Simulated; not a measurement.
**HBr (singlet): trial inputs and their diagnosis at distance Br1–H2 = 1.944 Å**

3 inputs are run for HBr (singlet) as typed; the log has to tell whether the result can be used and what must change.

The runs use an electronic-structure code, Gaussian basis; the settings change from run to run.

11 further runs of the same task are left out: 9 that didn't finish, 2 set aside as unsound or not needed.

## 1. What is computed

The geometry derives from a PBE0/def2-TZVP stationary point (not a proven minimum). One bond is set to the value named and the two fragments are kept rigid. No spin-orbit coupling is included. 

2 atoms, charge 0, spin multiplicity 1.

Atoms are counted from 1 here; the program's logs count them from 0.

No contacts short enough for the rule that draws bonds.

Geometry (Å):

```
Br    0.00000    0.00000    0.00000
H     0.00000    0.00000    1.94400
```

## 2. Try 1

in.yaml reads:

```yaml
crystal:
  periodic: [false, false, false]
  atoms:
    - {symbol: Br, position_ang: [0.000000, 0.000000, 0.000000]}
    - {symbol: H, position_ang: [0.000000, 0.000000, 1.944000]}
basis:
  gaussian: {orbitals: cc-pVTZ}
correlation: {method: fic_mrcisd_q, electrons: valence, active_space: {window: {electrons: 2, orbitals: 2}, states: [{multiplicity: 1, irrep: E1u, weights: [1]}]}}
```

Started as:

```sh
> dft run in.yaml --threads 1 --pin off --events-out ev --progress --plain --max-ram 2393MiB
```

Output:

```text
Functional definition: HF
  name "HF"
  cite "Fock, Z. Phys. 61, 126 (1930) doi:10.1007/BF01340294"
  parent pbe
  exchange = exact_x
  correlation = 0
586 factors; integrals over basis functions are off by at most 2.5e-7 eV
mean field evaluation 1: about -70013.4683 eV, gradient 1.2e1 eV
mean field evaluation 2: about -70013.4855 eV, gradient 1.2e1 eV
mean field evaluation 4: about -70014.2794 eV, gradient 1.5e0 eV
mean field evaluation 8: about -70014.2966 eV, gradient 6.5e-5 eV
mean field -70014.29662813 eV, -2572.9779436889 hartree, gradient 2.2e-6 eV, S^2 0.000000; 0 other end points of the search recorded, 0 dependent functions left out; unrestricted orbitals would lower it
reference -70014.29662813 eV, -2572.9779436889 hartree; 18, 18 occupied and 39, 39 virtual orbitals, 586 factors
Error: the irrep E1u is not accepted for these orbitals, which take A1, B1, B2, A2, or 1 to 4
```

Wall time 0.57 s (1 thread of Arm Neoverse V1, shared host).

Diagnosis: The run stopped with an error. The symmetry label isn't in the molecule's group. To mend it, name an irrep that the log lists.

## 3. Try 2

in.yaml reads:

```yaml
crystal:
  periodic: [false, false, false]
  atoms:
    - {symbol: Br, position_ang: [0.000000, 0.000000, 0.000000]}
    - {symbol: H, position_ang: [0.000000, 0.000000, 1.944000]}
basis:
  gaussian: {orbitals: cc-pVTZ}
correlation: {method: sc_nevpt2, electrons: outside_noble_gas, active_space: {window: {electrons: 2, orbitals: 2}, places: [1, 2]}}
scf: {lower_state_search: off}
```

Same command.

Output:

```text
Error: invalid value for `correlation.active_space`: name one of window, places and ras
```

It took 0.03 s on 1 thread of Arm Neoverse V1, shared host.

**Diagnosis.** The run was refused. The active space is defined twice. To mend it, keep one definition.

## 4. Try 3

in.yaml reads:

```yaml
crystal:
  periodic: [false, false, false]
  atoms:
    - {symbol: Br, position_ang: [0.000000, 0.000000, 0.000000]}
    - {symbol: H, position_ang: [0.000000, 0.000000, 1.944000]}
basis:
  gaussian: {orbitals: def2-SVP}
magnetization: {spin_polarized: false, initial_magnetization: 1}
correlation: {active_space: {window: {electrons: 8, orbitals: 7}}}
scf: {lower_state_search: off}
```

Launched as before.

Output:

```text
Error: a molecule whose nuclei and cores have a total charge of 36 cannot have a net charge of 0 together with 1 unpaired electrons
```

Wall time 0.03 s (1 thread of Arm Neoverse V1, shared host).

What is wrong: The run was refused. The number of unpaired electrons doesn't fit the electron count. Fix: make charge and initial_magnetization agree.

## 5. Summary

```csv
try,level,ended,cause,time
1,"MRCISD+Q(2,2)/cc-pVTZ",stopped by an error,the symmetry label isn't in the molecule's group,0.57 s
2,"NEVPT2(2,2)/cc-pVTZ",refused,the active space is defined twice,0.03 s
3,"CASSCF(8,7)/def2-SVP",refused,the number of unpaired electrons doesn't fit the electron count,0.03 s
```

1 stopped by an error, 2 refused.
